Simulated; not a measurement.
# BaTiO3: a test of stability by relaxation, part 2 of 2

Aim: for BaTiO3, disturb the structure and relax it again.

DFT r2SCAN, scalar-relativistic, plane waves, PAW. The steps go on from the part before.

## Step 7: Single point of the disturbed structure

input.yaml reads:

```yaml
crystal:
  lattice:
    - [3.7843382287, -0.0399883634, 0.067822575]
    - [-0.0399883634, 4.0815222644, 0.109554384]
    - [0.0702140309, 0.1134173232, 4.2388178823]
  atoms:
    - { symbol: Ba, position: [-0.0234275557, -0.0236259195, 0.9605631148] }
    - { symbol: Ti, position: [0.5273656294, 0.4592834548, 0.4452345019] }
    - { symbol: O, position: [0.537140492, 0.5222950851, 0.0492810195] }
    - { symbol: O, position: [0.5179991382, 0.034482834, 0.5621736232] }
    - { symbol: O, position: [-0.0590777039, 0.5075645456, 0.5107477405] }
basis:
  ecutwfc: 500
kpoints:
  mp_grid: { grid: [6, 6, 6] }
hamiltonian:
  xc: r2scan
scf:
  occupations: { method: gaussian, width: 0.05 }
output:
  forces: true
  stress: true
  eigenvalues: true
```

The run is started by

```
$ dft run input.yaml --threads 2 --pin off --max-ram 5120MiB --backend cpu --events-out ev --progress --plain --runs-dir out
```

Output, shortened:

```text
Warning: RAYON_NUM_THREADS=2 ignored (pool sized by the plan → 2); use --threads N
[...]
Pseudopotentials: kind: paw
Pseudopotential: Ba, paw, valence charge 10, recommended cutoff 500 eV (meta_gga), Ba.paw
Pseudopotential: Ti, paw, valence charge 12, recommended cutoff 500 eV (meta_gga), Ti.paw
Pseudopotential: O, paw, valence charge 6, recommended cutoff 500 eV (meta_gga), O.paw
Functional definition: r2SCAN
[...]
Crystal: 5 atoms, lattice volume = 65.398 Å³
[...]
  atom   2  Ti    -6.22690855     0.97723388     3.05477272
  atom   3  O     -1.43883686    -0.56140736    -3.57259872
  atom   4  O     -1.36002267    -2.22622541    -1.19230301
  atom   5  O      7.89695116     1.26697367     1.22693637
[...]
--- Stress (GPa, compression-positive) ---
       38.845774       7.606646       2.648306
        7.606646      14.955696      -5.083614
        2.648306      -5.083606      23.855062
  P = ⅓ Tr σ = 25.8855 GPa (258.855 kbar)
--- Band table (eV; the first three rows and the last of 112) ---
[... band rows left out ...]
[...]
```

Run time: 19 s. Hardware: 2 threads of Arm Neoverse V2, shared host; peak memory 0.54 GiB.

## Step 8: Relaxation of the disturbed structure

input.yaml: that of step 7 with these lines changed.

```diff
@@ -23 +23,5 @@
   eigenvalues: true
+relax:
+  adjacent_minimum: "off"
+  f_tol: 0.01
+  max_steps: 80
```

The run is started by

```
$ dft run input.yaml --threads 2 --pin off --max-ram 5120MiB --backend cpu --events-out ev --progress --plain --runs-dir out
```

Output, shortened:

```text
Warning: output.stress: scf.convergence.dr2_threshold = 1e-7 eV (the SCF's general default) is looser than the 5e-10 eV advised for a printed stress (1e-10 eV for each atom of the cell: 5). What an SCF threshold leaves in a stress goes as its square root, and in the free energy as the [...]
Warning: RAYON_NUM_THREADS=2 ignored (pool sized by the plan → 2); use --threads N
[...]
[... 3 set-up lines as earlier in the session ...]
[...]
[... band rows left out ...]
[...]
--- Relaxed structure (6 steps of the walk, 6 accepted, 0 SCFs on fresh bases) ---
  F+E_penalty+E_count = -10183.66600197 eV   max|allowed force component| = 7.495e-4 eV/Å
  atoms:
    - { symbol: Ba, position: [-0.0007008417774874258, -0.011833558223112352, 0.9851115245537303] }
    - { symbol: Ti, position: [0.49849210198128185, 0.47078524120449683, 0.465694432695968] }
    - { symbol: O, position: [0.5014478045050014, 0.5027409613436051, 0.0380790659693449] }
    - { symbol: O, position: [0.5011254787982982, 0.019407742052911493, 0.5096469506322757] }
    - { symbol: O, position: [-0.000364543507093815, 0.5188996136220982, 0.529468026048681] }
```

It took 2.1 min on 2 threads of Arm Neoverse V2, shared host; peak memory 0.57 GiB.

Relaxation path:

| step | energy from step 1 (eV/cell) | largest force component (eV/Å) |
| --- | --- | --- |
| 1 | 0.0000 | 7.8976 |
| 2 | -1.1613 | 3.4498 |
| 3 | -1.6275 | 0.1713 |
| 4 | -1.6292 | 0.0875 |
| 5 | -1.6301 | 0.0167 |
| 6 | -1.6301 | 0.0008 |

Step 1 is the start.

## Step 9: Summary of results

The summary covers parts 1 to 2. Changes of volume or cell count from the first structure of part 1.

| quantity | value |
| --- | --- |
| cost of the disturbance (test of stability by relaxation, step 3) | 67.8 meV/atom |
| end of the relaxation, from the reference (test of stability by relaxation, step 3) | -2.0 meV/atom |
| final space group (test of stability by relaxation, step 3) | R3m (tolerance 0.05 Å; reference P4mm) |
| volume change (test of stability by relaxation, step 3) | +0.42 % |
| cost of the disturbance (test of stability by relaxation, step 6) | 358.3 meV/atom |
| end of the relaxation, from the reference (test of stability by relaxation, step 6) | +32.3 meV/atom |
| final space group (test of stability by relaxation, step 6) | P1 (tolerance 0.05 Å; reference P4mm) |

Test of stability by relaxation, step 3: it ends 2.0 meV/atom below the reference in R3m: the more symmetric structure was not the lowest nearby. Test of stability by relaxation, step 6: it ends 32.3 meV/atom above the reference, since the strained cell was held fixed.
